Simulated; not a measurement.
# Si2Ge2H10: one molecule under many settings

Aim: run Si2Ge2H10 under a spread of inputs, and see what each costs and gives.

The runs use an electronic-structure code, Gaussian basis; the settings change from run to run.

### 1 The relaxed structure

The structure was relaxed beforehand with PBE0-D4 in a triple-zeta def2 set.

14 atoms, charge 0, spin multiplicity 1.

Atoms are counted from 1 here; the program's logs count them from 0.

Bond lengths: Si1–Ge2 2.379 Å, Si1–H5 1.487 Å, Si1–H6 1.487 Å, Si1–H7 1.487 Å, Ge2–Si3 2.380 Å, Ge2–H8 1.541 Å, Ge2–H9 1.541 Å, Si3–Ge4 2.379 Å, Si3–H10 1.489 Å, Si3–H11 1.489 Å, Ge4–H12 1.538 Å, Ge4–H13 1.538 Å, Ge4–H14 1.538 Å. Angles: Ge2–Si1–H5 109.8°, Ge2–Si1–H6 109.4°, Ge2–Si1–H7 111.1°, H5–Si1–H6 108.7°, H5–Si1–H7 108.9°, H6–Si1–H7 108.9°, Si1–Ge2–Si3 110.2°, Si1–Ge2–H8 110.1°, Si1–Ge2–H9 109.3°, Si3–Ge2–H8 110.4°, Si3–Ge2–H9 109.1°, H8–Ge2–H9 107.7°, Ge2–Si3–Ge4 109.8°, Ge2–Si3–H10 109.1°, Ge2–Si3–H11 110.6°, Ge4–Si3–H10 109.2°, Ge4–Si3–H11 109.8°, H10–Si3–H11 108.3° and more.

### 2 LC-wPBE/cc-pVDZ

Set apart from the defaults: multiplicity 3, atoms shaken by 0.03 Å.

File in.yaml:

```yaml
crystal:
  periodic: [false, false, false]
  atoms:
    - {symbol: Si, position_ang: [-2.011868, 0.564923, 1.220426]}
    - {symbol: Ge, position_ang: [-0.386419, -1.223616, 1.123599]}
    - {symbol: Si, position_ang: [1.653700, -0.329687, 0.061747]}
    - {symbol: Ge, position_ang: [1.144210, 0.523425, -2.044387]}
    - {symbol: H, position_ang: [-1.550288, 1.723698, 1.906908]}
    - {symbol: H, position_ang: [-2.354512, 0.950197, -0.177973]}
    - {symbol: H, position_ang: [-3.263463, 0.025139, 1.887860]}
    - {symbol: H, position_ang: [-0.050251, -1.699421, 2.518350]}
    - {symbol: H, position_ang: [-0.874364, -2.321039, 0.271160]}
    - {symbol: H, position_ang: [2.215080, 0.722332, 0.971347]}
    - {symbol: H, position_ang: [2.684272, -1.413570, -0.004470]}
    - {symbol: H, position_ang: [0.187592, 1.719386, -1.904784]}
    - {symbol: H, position_ang: [2.385111, 1.129438, -2.763385]}
    - {symbol: H, position_ang: [0.391893, -0.465202, -2.950218]}
basis:
  gaussian: {orbitals: cc-pVDZ}
magnetization: {spin_polarized: true, initial_magnetization: 2}
hamiltonian: {xc: {name: LC-wPBE}}
output: {forces: true}
```

Launch:

```bash
$ dft run in.yaml --threads 4 --pin off --events-out ev --progress --plain --max-ram 11315MiB
```

The program printed, cut to the lines that bear on the results:

```text
Functional definition: LC-wPBE
  name "LC-wPBE"
  cite "Vydrov & Scuseria, J. Chem. Phys. 125, 234109 (2006) doi:10.1063/1.2409292"
  cite "Heyd & Scuseria, J. Chem. Phys. 120, 7274 (2004) doi:10.1063/1.1668634"
  cite "Ernzerhof & Perdew, J. Chem. Phys. 109, 3313 (1998) doi:10.1063/1.476928"
  cite "Perdew, Burke & Ernzerhof, Phys. Rev. Lett. 77, 3865 (1996) doi:10.1103/PhysRevLett.77.3865"
  parent pbe
[...]
1806 factors; their error is unknown
579 factors; integrals over basis functions are off by at most 2.0e-5 eV
[...]
mean field -128926.97454033 eV, -4737.9789245149 hartree, gradient 1.2e-5 eV, S^2 2.009286; 6 other end points of the search recorded, 0 dependent functions left out
[...]
reference -128926.97454034 eV, -4737.9789245153 hartree; 52, 50 occupied and 88, 90 virtual orbitals, 1806 factors
Total energy: -128926.97454034 eV, -4737.9789245153 hartree
Atom 0 at    -2.011868     0.564923     1.220426 Å, force    -0.621176    -1.600525    -0.711811 eV/Å
Atom 1 at    -0.386419    -1.223616     1.123599 Å, force    -3.666612     0.184865     2.939896 eV/Å
Atom 2 at     1.653700    -0.329687     0.061747 Å, force     3.970597     1.547106    -2.669128 eV/Å
Atom 3 at     1.144210     0.523425    -2.044387 Å, force     0.147273     0.652716    -0.468878 eV/Å
Atom 4 at    -1.550288     1.723698     1.906908 Å, force     0.601635     1.067342     0.784632 eV/Å
Atom 5 at    -2.354512     0.950197    -0.177973 Å, force     0.001856    -0.022583    -0.071106 eV/Å
Atom 6 at    -3.263463     0.025139     1.887860 Å, force     0.269065     0.205095    -0.121860 eV/Å
Atom 7 at    -0.050251    -1.699421     2.518350 Å, force    -0.005083    -0.460485     0.580151 eV/Å
Atom 8 at    -0.874364    -2.321039     0.271160 Å, force    -0.051192    -0.859686    -0.792356 eV/Å
Atom 9 at     2.215080     0.722332     0.971347 Å, force    -0.535183    -0.160764     0.256227 eV/Å
Atom 10 at     2.684272    -1.413570    -0.004470 Å, force    -0.141419    -0.190038     0.139188 eV/Å
Atom 11 at     0.187592     1.719386    -1.904784 Å, force    -0.023104    -0.045324     0.188123 eV/Å
Atom 12 at     2.385111     1.129438    -2.763385 Å, force    -0.192804    -0.221080    -0.144412 eV/Å
Atom 13 at     0.391893    -0.465202    -2.950218 Å, force     0.246148    -0.096638     0.091333 eV/Å
Dipole moment:    -0.137320    -0.045763     0.138970 e Å
```

Run time: 17 s. Hardware: 4 threads of Arm Neoverse V1, shared host; peak memory 0.87 GiB.

Largest force 5.028 eV/Å, dipole 0.96 D, ⟨S²⟩ 2.009.

### 3 SPW92/def2-SVP

Options: atoms shaken by 0.15 Å, density fitting with cc-pVTZ-jkfit.

File in.yaml:

```yaml
crystal:
  periodic: [false, false, false]
  atoms:
    - {symbol: Si, position_ang: [-2.222284, 0.532206, 0.931462]}
    - {symbol: Ge, position_ang: [-0.453598, -1.107215, 1.169355]}
    - {symbol: Si, position_ang: [1.815581, -0.586609, -0.122209]}
    - {symbol: Ge, position_ang: [1.279803, 0.786544, -2.064246]}
    - {symbol: H, position_ang: [-1.472159, 1.488051, 2.075158]}
    - {symbol: H, position_ang: [-2.421408, 0.995886, 0.062088]}
    - {symbol: H, position_ang: [-3.020571, 0.063859, 1.870886]}
    - {symbol: H, position_ang: [-0.272024, -1.632549, 2.134930]}
    - {symbol: H, position_ang: [-0.951066, -2.307304, 0.078822]}
    - {symbol: H, position_ang: [1.676841, 0.559697, 0.870856]}
    - {symbol: H, position_ang: [2.593111, -1.430359, -0.097233]}
    - {symbol: H, position_ang: [0.076830, 1.996598, -1.822205]}
    - {symbol: H, position_ang: [2.030213, 1.354201, -2.382981]}
    - {symbol: H, position_ang: [0.597587, -0.489003, -2.881348]}
basis:
  gaussian: {orbitals: def2-SVP, fitting: {mean_field: cc-pVTZ-jkfit}}
hamiltonian: {xc: {name: SPW92}}
output: {forces: true}
```

Same command.

The program printed, cut to the lines that bear on the results:

```text
Functional definition: SPW92
  name "SPW92"
  cite "Dirac, Proc. Camb. Phil. Soc. 26, 376 (1930) doi:10.1017/S0305004100016108"
  cite "Slater, Phys. Rev. 81, 385 (1951) doi:10.1103/PhysRev.81.385"
  cite "Perdew & Wang, Phys. Rev. B 45, 13244 (1992) doi:10.1103/PhysRevB.45.13244"
[...]
956 factors; integrals over basis functions are off by at most 6.0e-2 eV
[...]
mean field -128678.93673083 eV, -4728.8637031419 hartree, gradient 7.1e-5 eV, S^2 0.000000; 0 other end points of the search recorded, 0 dependent functions left out
[...]
reference -128678.93677650 eV, -4728.8637048203 hartree; 51, 51 occupied and 99, 99 virtual orbitals, 956 factors
Total energy: -128678.93677650 eV, -4728.8637048203 hartree
Atom 0 at    -2.222284     0.532206     0.931462 Å, force    10.886925   -10.528654    23.362061 eV/Å
[...]
Atom 4 at    -1.472159     1.488051     2.075158 Å, force    -0.767179    -0.379104    -1.492035 eV/Å
Atom 5 at    -2.421408     0.995886     0.062088 Å, force    -5.743601    12.537762   -23.888729 eV/Å
Atom 6 at    -3.020571     0.063859     1.870886 Å, force    -3.663262    -1.781478     2.702563 eV/Å
Atom 7 at    -0.272024    -1.632549     2.134930 Å, force     3.041817    -8.722245    16.823605 eV/Å
Atom 8 at    -0.951066    -2.307304     0.078822 Å, force     0.227188     0.829915     1.130416 eV/Å
Atom 9 at     1.676841     0.559697     0.870856 Å, force     1.291786    -0.123951     0.225360 eV/Å
Atom 10 at     2.593111    -1.430359    -0.097233 Å, force     9.382948    -9.743568     0.385660 eV/Å
Atom 11 at     0.076830     1.996598    -1.822205 Å, force     1.033681    -1.627033     0.085228 eV/Å
Atom 12 at     2.030213     1.354201    -2.382981 Å, force    26.382298    19.264021   -11.654468 eV/Å
Atom 13 at     0.597587    -0.489003    -2.881348 Å, force     0.630476     1.545579     0.134610 eV/Å
Dipole moment:     0.095289     0.056846    -0.102568 e Å
```

It took 1.1 s on 4 threads of Arm Neoverse V1, shared host.

Largest force 36.269 eV/Å, dipole 0.73 D.

### 4 r2SCAN0/def2-SVP

Options: charge -1, multiplicity 2, high accuracy.

File in.yaml:

```yaml
crystal:
  periodic: [false, false, false]
  atoms:
    - {symbol: Si, position_ang: [-2.032752, 0.523151, 1.180302]}
    - {symbol: Ge, position_ang: [-0.363409, -1.170255, 1.098657]}
    - {symbol: Si, position_ang: [1.618433, -0.321373, 0.090280]}
    - {symbol: Ge, position_ang: [1.109155, 0.591200, -2.046756]}
    - {symbol: H, position_ang: [-1.514054, 1.705314, 1.918134]}
    - {symbol: H, position_ang: [-2.381370, 0.941335, -0.203423]}
    - {symbol: H, position_ang: [-3.261081, 0.032382, 1.859181]}
    - {symbol: H, position_ang: [-0.064047, -1.687968, 2.518595]}
    - {symbol: H, position_ang: [-0.882735, -2.358419, 0.266256]}
    - {symbol: H, position_ang: [2.186242, 0.748624, 0.956257]}
    - {symbol: H, position_ang: [2.637257, -1.398074, -0.050235]}
    - {symbol: H, position_ang: [0.131936, 1.769480, -1.893363]}
    - {symbol: H, position_ang: [2.374582, 1.097684, -2.759264]}
    - {symbol: H, position_ang: [0.441834, -0.473080, -2.934632]}
basis:
  gaussian: {orbitals: def2-SVP}
total_charge: -1
magnetization: {spin_polarized: true, initial_magnetization: 1}
hamiltonian: {xc: {name: r2SCAN0}}
accuracy: high
output: {forces: true}
```

Launched as before.

The program printed, cut to the lines that bear on the results:

```text
Functional definition: r2SCAN0
  name "r2SCAN0"
  cite "Bursch, Neugebauer, Ehlert & Grimme, J. Chem. Phys. 156, 134105 (2022) doi:10.1063/5.0086040"
  cite "Furness, Kaplan, Ning, Perdew & Sun, J. Phys. Chem. Lett. 11, 8208 (2020) doi:10.1021/acs.jpclett.0c02405"
  cite "Furness, Kaplan, Ning, Perdew & Sun, J. Phys. Chem. Lett. 11, 9248 (2020) doi:10.1021/acs.jpclett.0c03077"
  parent r2scan
[...]
3234 factors; integrals over basis functions are off by at most 1.7e-8 eV
[...]
mean field -128931.09097117 eV, -4738.1302005582 hartree, gradient 4.1e-8 eV, S^2 0.758062; 7 other end points of the search recorded, 0 dependent functions left out
[...]
reference -128931.09097350 eV, -4738.1302006440 hartree; 52, 51 occupied and 98, 99 virtual orbitals, 3234 factors
Total energy: -128931.09097350 eV, -4738.1302006440 hartree
[...]
Atom 4 at    -1.514054     1.705314     1.918134 Å, force    -0.055887     0.281165     0.241429 eV/Å
Atom 5 at    -2.381370     0.941335    -0.203423 Å, force    -0.158772     0.225322    -0.026825 eV/Å
Atom 6 at    -3.261081     0.032382     1.859181 Å, force    -0.431574     0.339808     0.125081 eV/Å
Atom 7 at    -0.064047    -1.687968     2.518595 Å, force    -0.445549    -0.751093     0.865089 eV/Å
Atom 8 at    -0.882735    -2.358419     0.266256 Å, force     0.091732    -0.159006     0.086944 eV/Å
Atom 9 at     2.186242     0.748624     0.956257 Å, force     0.108496     0.096726     0.307150 eV/Å
Atom 10 at     2.637257    -1.398074    -0.050235 Å, force     0.479203    -0.008412    -0.047328 eV/Å
Atom 11 at     0.131936     1.769480    -1.893363 Å, force    -0.030584     0.022683    -0.098097 eV/Å
Atom 12 at     2.374582     1.097684    -2.759264 Å, force     0.156053     0.416343    -1.000445 eV/Å
Atom 13 at     0.441834    -0.473080    -2.934632 Å, force     0.107829    -0.017212    -0.282784 eV/Å
Dipole moment:    -0.046579     0.021709    -0.161524 e Å
```

Run time: 2.1 min. Hardware: 4 threads of Arm Neoverse V1, shared host; peak memory 1.8 GiB.

Largest force 1.598 eV/Å, ⟨S²⟩ 0.758.

### 5 B3LYP5/def2-SVP

Options: charge -1, multiplicity 2, restricted open-shell orbitals, atoms shaken by 0.03 Å.

File in.yaml:

```yaml
crystal:
  periodic: [false, false, false]
  atoms:
    - {symbol: Si, position_ang: [-1.992386, 0.490942, 1.212753]}
    - {symbol: Ge, position_ang: [-0.398293, -1.203480, 1.107115]}
    - {symbol: Si, position_ang: [1.619238, -0.344399, 0.088385]}
    - {symbol: Ge, position_ang: [1.109977, 0.563706, -2.068503]}
    - {symbol: H, position_ang: [-1.512918, 1.693421, 1.960045]}
    - {symbol: H, position_ang: [-2.388137, 0.893248, -0.179891]}
    - {symbol: H, position_ang: [-3.275529, 0.058984, 1.917209]}
    - {symbol: H, position_ang: [-0.049255, -1.710353, 2.576563]}
    - {symbol: H, position_ang: [-0.871034, -2.336225, 0.258767]}
    - {symbol: H, position_ang: [2.147084, 0.765872, 0.967452]}
    - {symbol: H, position_ang: [2.670755, -1.400633, -0.043296]}
    - {symbol: H, position_ang: [0.094670, 1.764869, -1.937498]}
    - {symbol: H, position_ang: [2.372193, 1.083953, -2.730569]}
    - {symbol: H, position_ang: [0.474282, -0.473257, -2.977337]}
basis:
  gaussian: {orbitals: def2-SVP}
total_charge: -1
magnetization: {spin_polarized: false, initial_magnetization: 1}
hamiltonian: {xc: {name: B3LYP5}}
output: {forces: true}
```

Launched as before.

The program printed, cut to the lines that bear on the results:

```text
Functional definition: B3LYP5
  name "B3LYP5"
  cite "Stephens, Devlin, Chabalowski & Frisch, J. Phys. Chem. 98, 11623 (1994) doi:10.1021/j100096a001"
  cite "Becke, Phys. Rev. A 38, 3098 (1988) doi:10.1103/PhysRevA.38.3098"
  cite "Lee, Yang & Parr, Phys. Rev. B 37, 785 (1988) doi:10.1103/PhysRevB.37.785"
  cite "Vosko, Wilk & Nusair, Can. J. Phys. 58, 1200 (1980) doi:10.1139/p80-159"
[...]
1484 factors; integrals over basis functions are off by at most 1.2e-3 eV
[...]
mean field -128926.83603338 eV, -4737.9738344785 hartree, gradient 8.4e-6 eV, S^2 0.750000; 12 other end points of the search recorded, 0 dependent functions left out
[...]
reference -128926.83641378 eV, -4737.9738484581 hartree; 52, 51 occupied and 98, 99 virtual orbitals, 1484 factors
Total energy: -128926.83641378 eV, -4737.9738484581 hartree
[...]
Atom 4 at    -1.512918     1.693421     1.960045 Å, force     0.031913     0.158566     0.260098 eV/Å
Atom 5 at    -2.388137     0.893248    -0.179891 Å, force     0.016260     0.044040     0.026831 eV/Å
Atom 6 at    -3.275529     0.058984     1.917209 Å, force    -0.440445     0.638171     0.003471 eV/Å
Atom 7 at    -0.049255    -1.710353     2.576563 Å, force    -0.384117    -0.162680    -0.255152 eV/Å
Atom 8 at    -0.871034    -2.336225     0.258767 Å, force    -0.265633    -0.951888    -0.463960 eV/Å
Atom 9 at     2.147084     0.765872     0.967452 Å, force     0.022160    -0.245675     0.027304 eV/Å
Atom 10 at     2.670755    -1.400633    -0.043296 Å, force     1.008614     0.047578    -0.126056 eV/Å
Atom 11 at     0.094670     1.764869    -1.937498 Å, force     0.229438    -0.297533    -0.204036 eV/Å
Atom 12 at     2.372193     1.083953    -2.730569 Å, force     0.437971     0.396277    -0.874290 eV/Å
Atom 13 at     0.474282    -0.473257    -2.977337 Å, force    -0.212380    -0.464549    -0.608166 eV/Å
Dipole moment:     0.192426    -0.057592    -0.344074 e Å
```

Wall time 34 s (4 threads of Arm Neoverse V1, shared host); peak memory 0.71 GiB.

Largest force 1.978 eV/Å.

### 6 r2SCAN50/def2-SVP

Options: charge -1, multiplicity 2, coordinates scaled by 0.96, D3(BJ) dispersion, relativity set to scalar.

File in.yaml:

```yaml
crystal:
  periodic: [false, false, false]
  atoms:
    - {symbol: Si, position_ang: [-1.951442, 0.502225, 1.133090]}
    - {symbol: Ge, position_ang: [-0.348873, -1.123445, 1.054711]}
    - {symbol: Si, position_ang: [1.553696, -0.308519, 0.086669]}
    - {symbol: Ge, position_ang: [1.064789, 0.567552, -1.964886]}
    - {symbol: H, position_ang: [-1.453492, 1.637101, 1.841408]}
    - {symbol: H, position_ang: [-2.286115, 0.903682, -0.195287]}
    - {symbol: H, position_ang: [-3.130638, 0.031087, 1.784814]}
    - {symbol: H, position_ang: [-0.061485, -1.620449, 2.417852]}
    - {symbol: H, position_ang: [-0.847426, -2.264082, 0.255606]}
    - {symbol: H, position_ang: [2.098792, 0.718679, 0.918007]}
    - {symbol: H, position_ang: [2.531766, -1.342151, -0.048225]}
    - {symbol: H, position_ang: [0.126659, 1.698700, -1.817629]}
    - {symbol: H, position_ang: [2.279599, 1.053776, -2.648893]}
    - {symbol: H, position_ang: [0.424161, -0.454157, -2.817246]}
basis:
  gaussian: {orbitals: def2-SVP}
total_charge: -1
magnetization: {spin_polarized: true, initial_magnetization: 1}
hamiltonian: {xc: {name: r2SCAN50}, dispersion: d3bj, pseudopotentials: {relativity: scalar}}
output: {forces: true}
```

Launched as before.

The program printed, cut to the lines that bear on the results:

```text
Warning: the engine holds no damping parameters fitted to this dispersion correction and functional, so the run takes those fitted to r2scan50 beside the three-body term, which d3bj leaves out (hamiltonian.dispersion, under Limitations)
Functional definition: r2SCAN50
  name "r2SCAN50"
  cite "Bursch, Neugebauer, Ehlert & Grimme, J. Chem. Phys. 156, 134105 (2022) doi:10.1063/5.0086040"
  cite "Furness, Kaplan, Ning, Perdew & Sun, J. Phys. Chem. Lett. 11, 8208 (2020) doi:10.1021/acs.jpclett.0c02405"
  cite "Furness, Kaplan, Ning, Perdew & Sun, J. Phys. Chem. Lett. 11, 9248 (2020) doi:10.1021/acs.jpclett.0c03077"
  parent r2scan
[...]
1474 factors; integrals over basis functions are off by at most 1.2e-3 eV
[...]
mean field -129891.34011616 eV, -4773.4187057562 hartree, gradient 3.9e-7 eV, S^2 0.757096; 6 other end points of the search recorded, 0 dependent functions left out
[...]
Atom 3 at     1.064789     0.567552    -1.964886 Å, force    -0.118796    -0.488995     1.085891 eV/Å
Atom 4 at    -1.453492     1.637101     1.841408 Å, force     0.385806     1.087250     0.672047 eV/Å
Atom 5 at    -2.286115     0.903682    -0.195287 Å, force    -0.793602     0.402254    -1.016331 eV/Å
Atom 6 at    -3.130638     0.031087     1.784814 Å, force    -1.813479    -0.279246     0.847774 eV/Å
Atom 7 at    -0.061485    -1.620449     2.417852 Å, force    -0.029499    -1.114723     2.059447 eV/Å
Atom 8 at    -0.847426    -2.264082     0.255606 Å, force    -0.407308    -0.815252    -0.570629 eV/Å
Atom 9 at     2.098792     0.718679     0.918007 Å, force     0.542021     0.941403     0.756797 eV/Å
Atom 10 at     2.531766    -1.342151    -0.048225 Å, force     1.684758    -1.219117    -0.266618 eV/Å
Atom 11 at     0.126659     1.698700    -1.817629 Å, force    -0.416627     0.881981    -0.199581 eV/Å
Atom 12 at     2.279599     1.053776    -2.648893 Å, force     1.368843     0.839501    -1.382658 eV/Å
Atom 13 at     0.424161    -0.454157    -2.817246 Å, force    -0.527445    -0.687584    -0.685234 eV/Å
Dipole moment:     0.026559    -0.015672    -0.182306 e Å
```

Wall time 57 s (4 threads of Arm Neoverse V1, shared host); peak memory 0.89 GiB.

Largest force 2.342 eV/Å, ⟨S²⟩ 0.757.

### 7 BHLYP/aug-pcseg-2

This run has density fitting with cc-pVTZ-jkfit, a grid of angular degree 47, high accuracy.

File in.yaml:

```yaml
crystal:
  periodic: [false, false, false]
  atoms:
    - {symbol: Si, position_ang: [-2.032752, 0.523151, 1.180302]}
    - {symbol: Ge, position_ang: [-0.363409, -1.170255, 1.098657]}
    - {symbol: Si, position_ang: [1.618433, -0.321373, 0.090280]}
    - {symbol: Ge, position_ang: [1.109155, 0.591200, -2.046756]}
    - {symbol: H, position_ang: [-1.514054, 1.705314, 1.918134]}
    - {symbol: H, position_ang: [-2.381370, 0.941335, -0.203423]}
    - {symbol: H, position_ang: [-3.261081, 0.032382, 1.859181]}
    - {symbol: H, position_ang: [-0.064047, -1.687968, 2.518595]}
    - {symbol: H, position_ang: [-0.882735, -2.358419, 0.266256]}
    - {symbol: H, position_ang: [2.186242, 0.748624, 0.956257]}
    - {symbol: H, position_ang: [2.637257, -1.398074, -0.050235]}
    - {symbol: H, position_ang: [0.131936, 1.769480, -1.893363]}
    - {symbol: H, position_ang: [2.374582, 1.097684, -2.759264]}
    - {symbol: H, position_ang: [0.441834, -0.473080, -2.934632]}
basis:
  gaussian: {orbitals: aug-pcseg-2, fitting: {mean_field: cc-pVTZ-jkfit}, final_grid: {core_spheres: 20, valence_spheres: 16, degree: 47}}
hamiltonian: {xc: {name: BHLYP}}
accuracy: high
output: {forces: true}
```

Launched as before.

The program printed, cut to the lines that bear on the results:

```text
Functional definition: BHLYP
  name "BHLYP"
  cite "Becke, J. Chem. Phys. 98, 1372 (1993) doi:10.1063/1.464304"
  cite "Becke, Phys. Rev. A 38, 3098 (1988) doi:10.1103/PhysRevA.38.3098"
  cite "Lee, Yang & Parr, Phys. Rev. B 37, 785 (1988) doi:10.1103/PhysRevB.37.785"
[...]
956 factors; integrals over basis functions are off by at most 8.2e-1 eV
[...]
mean field -128956.06865917 eV, -4739.0481136618 hartree, gradient 1.8e-8 eV, S^2 0.000000; 0 other end points of the search recorded, 0 dependent functions left out
[...]
reference -128956.06870468 eV, -4739.0481153343 hartree; 51, 51 occupied and 397, 397 virtual orbitals, 956 factors
Total energy: -128956.06870468 eV, -4739.0481153343 hartree
Atom 0 at    -2.032752     0.523151     1.180302 Å, force    -0.271381     0.218173     0.033246 eV/Å
[...]
Atom 4 at    -1.514054     1.705314     1.918134 Å, force    -0.096016    -0.194756    -0.124281 eV/Å
Atom 5 at    -2.381370     0.941335    -0.203423 Å, force     0.050162    -0.066190     0.245060 eV/Å
Atom 6 at    -3.261081     0.032382     1.859181 Å, force     0.206638     0.094492    -0.117186 eV/Å
Atom 7 at    -0.064047    -1.687968     2.518595 Å, force    -0.033914     0.039618    -0.137416 eV/Å
Atom 8 at    -0.882735    -2.358419     0.266256 Å, force     0.047401     0.103065     0.088749 eV/Å
Atom 9 at     2.186242     0.748624     0.956257 Å, force    -0.085072    -0.180854    -0.145914 eV/Å
Atom 10 at     2.637257    -1.398074    -0.050235 Å, force    -0.165038     0.188640     0.026152 eV/Å
Atom 11 at     0.131936     1.769480    -1.893363 Å, force     0.099714    -0.114296    -0.032335 eV/Å
Atom 12 at     2.374582     1.097684    -2.759264 Å, force    -0.132905    -0.046740     0.058882 eV/Å
Atom 13 at     0.441834    -0.473080    -2.934632 Å, force     0.065608     0.113334     0.074821 eV/Å
Dipole moment:     0.014239    -0.007721     0.030241 e Å
```

Wall time 26 s (4 threads of Arm Neoverse V1, shared host); peak memory 1.6 GiB.

Largest force 0.384 eV/Å, dipole 0.16 D.

(Part 1 of 2 ends here.)
